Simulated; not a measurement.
# C2H6FGeN: trial inputs and their diagnosis

Aim: try 3 inputs for C2H6FGeN as typed, read how each ends, and find what has to change.

Program: an electronic-structure code, Gaussian basis. Level of theory: the settings change from run to run. These are calculated values, not measurements.

## 1. The molecule

The structure was relaxed beforehand with PBE0-D4 in a triple-zeta def2 set.

11 atoms, charge 0, spin multiplicity 1.

Atoms are counted from 1 here; the program's logs count them from 0.

Bond lengths: N1–C2 1.368 Å, N1–H6 1.006 Å, N1–H7 1.008 Å, C2–F3 1.341 Å, C2–C4 1.331 Å, C4–Ge5 1.924 Å, C4–H8 1.083 Å, Ge5–H9 1.538 Å, Ge5–H10 1.540 Å, Ge5–H11 1.538 Å. Angles: C2–N1–H6 115.2°, C2–N1–H7 115.0°, H6–N1–H7 114.0°, N1–C2–F3 109.6°, N1–C2–C4 130.0°, F3–C2–C4 120.3°, C2–C4–Ge5 123.1°, C2–C4–H8 117.3°, Ge5–C4–H8 119.6°, C4–Ge5–H9 107.8°, C4–Ge5–H10 111.8°, C4–Ge5–H11 111.6°, H9–Ge5–H10 108.4°, H9–Ge5–H11 109.0°, H10–Ge5–H11 108.1°.

Geometry (Å):

```
N    -1.6073    0.9424   -1.2812
C    -0.6536    0.1654   -0.6819
F    -0.5967   -1.0280   -1.2914
C     0.1115    0.4154    0.3777
Ge    1.2740   -0.8990    1.1676
H    -1.5922    1.9142   -1.0217
H    -1.7266    0.7835   -2.2695
H     0.0465    1.4046    0.8143
H     1.8053   -0.3232    2.4913
H     2.4764   -1.2191    0.2595
H     0.5282   -2.2134    1.4557
```

## 2. Input 1

Contents of in.yaml:

```yaml
crystal:
  periodic: [false, false, false]
  atoms:
    - {symbol: N, position_ang: [-1.515282, 0.886779, -1.429419]}
    - {symbol: C, position_ang: [-0.603207, -0.027877, -0.779707]}
    - {symbol: F, position_ang: [-0.385834, -0.992407, -1.193902]}
    - {symbol: C, position_ang: [0.149763, 0.564010, 0.314128]}
    - {symbol: Ge, position_ang: [1.371151, -1.056402, 0.917060]}
    - {symbol: H, position_ang: [-1.428809, 1.914182, -0.865862]}
    - {symbol: H, position_ang: [-1.925533, 0.791654, -2.243714]}
    - {symbol: H, position_ang: [0.014303, 1.368229, 1.045971]}
    - {symbol: H, position_ang: [1.687212, -0.286490, 2.411345]}
    - {symbol: H, position_ang: [2.462720, -1.223681, 0.329139]}
    - {symbol: H, position_ang: [0.542157, -2.274154, 1.385353]}
basis:
  gaussian: {orbitals: cc-pVTZ-DK}
total_charge: 1
magnetization: {spin_polarized: true, initial_magnetization: 1}
hamiltonian: {xc: {name: revPBE0}, dispersion: d3bj}
accuracy: high
relax: {f_tol: 0.001, max_steps: 2}
output: {forces: true}
```

Run with:

```sh
$ dft run in.yaml --threads 4 --pin off --events-out ev --progress --plain --max-ram 10444MiB
```

The log of the run:

```text
Functional definition: revPBE0
  name "revPBE0"
  cite "Zhang & Yang, Phys. Rev. Lett. 80, 890 (1998) doi:10.1103/PhysRevLett.80.890"
  cite "Adamo & Barone, J. Chem. Phys. 110, 6158 (1999) doi:10.1063/1.478522"
  cite "Perdew, Burke & Ernzerhof, Phys. Rev. Lett. 77, 3865 (1996) doi:10.1103/PhysRevLett.77.3865"
  parameter a = 0.25
  parameter kappa = 1.245
  parameter beta = 0.06672455060314922
  exchange = (1 - a)*pbe_x(kappa = kappa, mu = beta*pi^2/3) + a*exact_x
  correlation = pbe_c(beta = beta)
4769 factors; integrals over basis functions are off by at most 3.0e-9 eV
mean field evaluation 1: about -63457.8759 eV, gradient 6.0e1 eV
mean field evaluation 2: about -63394.3920 eV, gradient 1.1e2 eV
mean field evaluation 4: about -63473.5508 eV, gradient 2.0e1 eV
mean field evaluation 8: about -63475.9745 eV, gradient 5.2e-1 eV
mean field evaluation 16: about -63476.1227 eV, gradient 9.4e-3 eV
mean field evaluation 32: about -63476.1227 eV, gradient 1.1e-6 eV
mean field -63476.12268824 eV, -2332.7044831314 hartree, gradient 3.5e-8 eV, S^2 0.762639; 0 other end points of the search recorded, 0 dependent functions left out
the calculation of the forces begins
reference -63476.12269234 eV, -2332.7044832823 hartree; 33, 32 occupied and 214, 215 virtual orbitals, 4769 factors
relax step   1: F+E_penalty+E_count = -63476.59398566 eV  Δ(F+E_penalty+E_count) = +0.000e0 eV  max|allowed force component| = 2.481e1 eV/Å  Δτ_max = 0.0000 Å  (50 SCF iters, accepted)
these checks for a lower state are left out or cut short: starts, cluster_reference, orbital_swaps, neighbouring_geometries, increment
4772 factors; integrals over basis functions are off by at most 4.0e-9 eV
mean field -63480.73880069 eV, -2332.8741221353 hartree, gradient 6.4e-8 eV, S^2 0.760804; 0 other end points of the search recorded, 0 dependent functions left out
the calculation of the forces begins
reference -63480.73880482 eV, -2332.8741222868 hartree; 33, 32 occupied and 214, 215 virtual orbitals, 4772 factors
relax step   2: F+E_penalty+E_count = -63481.20562266 eV  Δ(F+E_penalty+E_count) = -4.612e0 eV  max|allowed force component| = 6.097e0 eV/Å  Δτ_max = 0.1945 Å  (58 SCF iters, accepted)
Error: geometry relaxation did not converge after 2 steps: max|allowed force component| = 6.10e0 eV/Å (threshold 1.0e-3). Raise `relax.max_steps` over both its present limit and 2, loosen `relax.f_tol`, or start from a geometry closer to equilibrium. Where this run's directory can be resumed (`checkpoint.write`), a resume goes on for up to `relax.max_steps` more
```

It took 90 s on 4 threads of Arm Neoverse V1, shared host; peak memory 2.5 GiB.

What is wrong: The run did not converge. The relaxation is allowed too few steps for its threshold. The start was also shaken off the relaxed geometry, so there is far to go. It also asks for charge 1 and multiplicity 2, another species or state than the molecule above. Cure: raise relax.max_steps, and set charge and spin to those of the species named.

## 3. Input 2

Contents of in.yaml:

```yaml
crystal:
  periodic: [false, false, false]
  atoms:
    - {symbol: N, position_ang: [-1.607283, 0.942441, -1.281227]}
    - {symbol: C, position_ang: [-0.653616, 0.165370, -0.681868]}
    - {symbol: F, position_ang: [-0.596681, -1.027978, -1.291379]}
    - {symbol: C, position_ang: [0.111486, 0.415449, 0.377714]}
    - {symbol: Ge, position_ang: [1.274003, -0.899033, 1.167596]}
    - {symbol: H, position_ang: [-1.592193, 1.914225, -1.021659]}
    - {symbol: H, position_ang: [-1.726619, 0.783536, -2.269484]}
    - {symbol: H, position_ang: [0.046514, 1.404634, 0.814343]}
    - {symbol: H, position_ang: [1.805307, -0.323166, 2.491282]}
    - {symbol: H, position_ang: [2.476380, -1.219127, 0.259451]}
    - {symbol: H, position_ang: [0.528204, -2.213350, 1.455732]}
basis:
  gaussian: {orbitals: ANO-RCC-VTZP, point_charges: [{charge: 1.00, position_ang: [5.640, -0.873, 0.911]}]}
magnetization: {spin_polarized: true, initial_magnetization: 8}
hamiltonian: {xc: {name: SVWN5}}
output: {forces: true}
```

Same command.

The log of the run, shortened:

```text
Functional definition: SVWN5
  name "SVWN5"
  cite "Dirac, Proc. Camb. Phil. Soc. 26, 376 (1930) doi:10.1017/S0305004100016108"
  cite "Slater, Phys. Rev. 81, 385 (1951) doi:10.1103/PhysRev.81.385"
  cite "Vosko, Wilk & Nusair, Can. J. Phys. 58, 1200 (1980) doi:10.1139/p80-159"
[...]
1669 factors; their error is unknown
[...]
mean field -63332.63742138 eV, -2327.4314968321 hartree, gradient 1.8e-5 eV, S^2 20.005564; 10 other end points of the search recorded, 0 dependent functions left out
[...]
reference -63332.63747795 eV, -2327.4314989112 hartree; 37, 29 occupied and 210, 218 virtual orbitals, 1669 factors
Total energy: -63332.63747795 eV, -2327.4314989112 hartree
Relativity: scalar
Atom 0 at    -1.607283     0.942441    -1.281227 Å, force    -0.443156     0.157498     0.383620 eV/Å
Atom 1 at    -0.653616     0.165370    -0.681868 Å, force    -2.438927    -2.735982    -4.167384 eV/Å
Atom 2 at    -0.596681    -1.027978    -1.291379 Å, force     0.066920    -0.324558    -0.280384 eV/Å
Atom 3 at     0.111486     0.415449     0.377714 Å, force     0.192022     2.750369     1.727621 eV/Å
Atom 4 at     1.274003    -0.899033     1.167596 Å, force    -0.725816    -0.163097    -2.564691 eV/Å
Atom 5 at    -1.592193     1.914225    -1.021659 Å, force    -0.438893     1.282751     0.527786 eV/Å
Atom 6 at    -1.726619     0.783536    -2.269484 Å, force    -0.185900    -0.105676    -1.401402 eV/Å
Atom 7 at     0.046514     1.404634     0.814343 Å, force     0.678231     1.125061     1.094988 eV/Å
Atom 8 at     1.805307    -0.323166     2.491282 Å, force     2.463938     1.792118     5.313805 eV/Å
Atom 9 at     2.476380    -1.219127     0.259451 Å, force     3.598026    -0.463324    -1.555926 eV/Å
Atom 10 at     0.528204    -2.213350     1.455732 Å, force    -2.096740    -3.216418     1.089318 eV/Å
Dipole moment:    -2.604442     0.860213    -0.627207 e Å
```

It took 24 s on 4 threads of Arm Neoverse V1, shared host; peak memory 0.89 GiB.

Diagnosis: It ended without an error, which proves nothing about the input. The spin is set far too high for this molecule. It asks for 8 unpaired electrons; the ground state has 0. Its energy belongs to an excited spin state, not the ground state. Fix: set initial_magnetization back to that of the ground state, and remove the point charge.

## 4. Input 3

Contents of in.yaml:

```yaml
crystal:
  periodic: [false, false, false]
  atoms:
    - {symbol: N, position_ang: [-1.607283, 0.942441, -1.281227]}
    - {symbol: Xx, position_ang: [-0.653616, 0.165370, -0.681868]}
    - {symbol: F, position_ang: [-0.596681, -1.027978, -1.291379]}
    - {symbol: C, position_ang: [0.111486, 0.415449, 0.377714]}
    - {symbol: Ge, position_ang: [1.274003, -0.899033, 1.167596]}
    - {symbol: H, position_ang: [-1.592193, 1.914225, -1.021659]}
    - {symbol: H, position_ang: [-1.726619, 0.783536, -2.269484]}
    - {symbol: H, position_ang: [0.046514, 1.404634, 0.814343]}
    - {symbol: H, position_ang: [1.805307, -0.323166, 2.491282]}
    - {symbol: H, position_ang: [2.476380, -1.219127, 0.259451]}
    - {symbol: H, position_ang: [0.528204, -2.213350, 1.455732]}
basis:
  gaussian: {orbitals: cc-pVDZ}
hamiltonian: {xc: {name: B97}}
output: {forces: true}
```

Same command.

The log of the run:

```text
Error: YAML parse error: error: line 5 column 16: `Xx` is not an element symbol (H … Og, case-exact)
 --> <input>:5:16
  |
3 |   atoms:
4 |     - {symbol: N, position_ang: [-1.607283, 0.942441, -1.281227]}
5 |     - {symbol: Xx, position_ang: [-0.653616, 0.165370, -0.681868]}
  |                ^ `Xx` is not an element symbol (H … Og, case-exact)
6 |     - {symbol: F, position_ang: [-0.596681, -1.027978, -1.291379]}
7 |     - {symbol: C, position_ang: [0.111486, 0.415449, 0.377714]}
  |
```

Wall time 0.05 s (4 threads of Arm Neoverse V1, shared host).

What is wrong: The program refused the input. An element symbol is wrong. Cure: correct the symbol.

## 5. How the tries ended

```tsv
input	level	ended	cause	time
1	revPBE0/cc-pVTZ-DK	not converged	the relaxation is allowed too few steps for its threshold	90 s
2	SVWN5/ANO-RCC-VTZP	converged	the spin is set far too high for this molecule	24 s
3	B97/cc-pVDZ	refused	an element symbol is wrong	0.05 s
```

**Reading.** 1 not converged, 1 converged, 1 refused. A refusal costs next to no computing time. The dangerous case is the input that converges on a wrong geometry, charge, spin, basis or grid: often only a look at the input shows it.
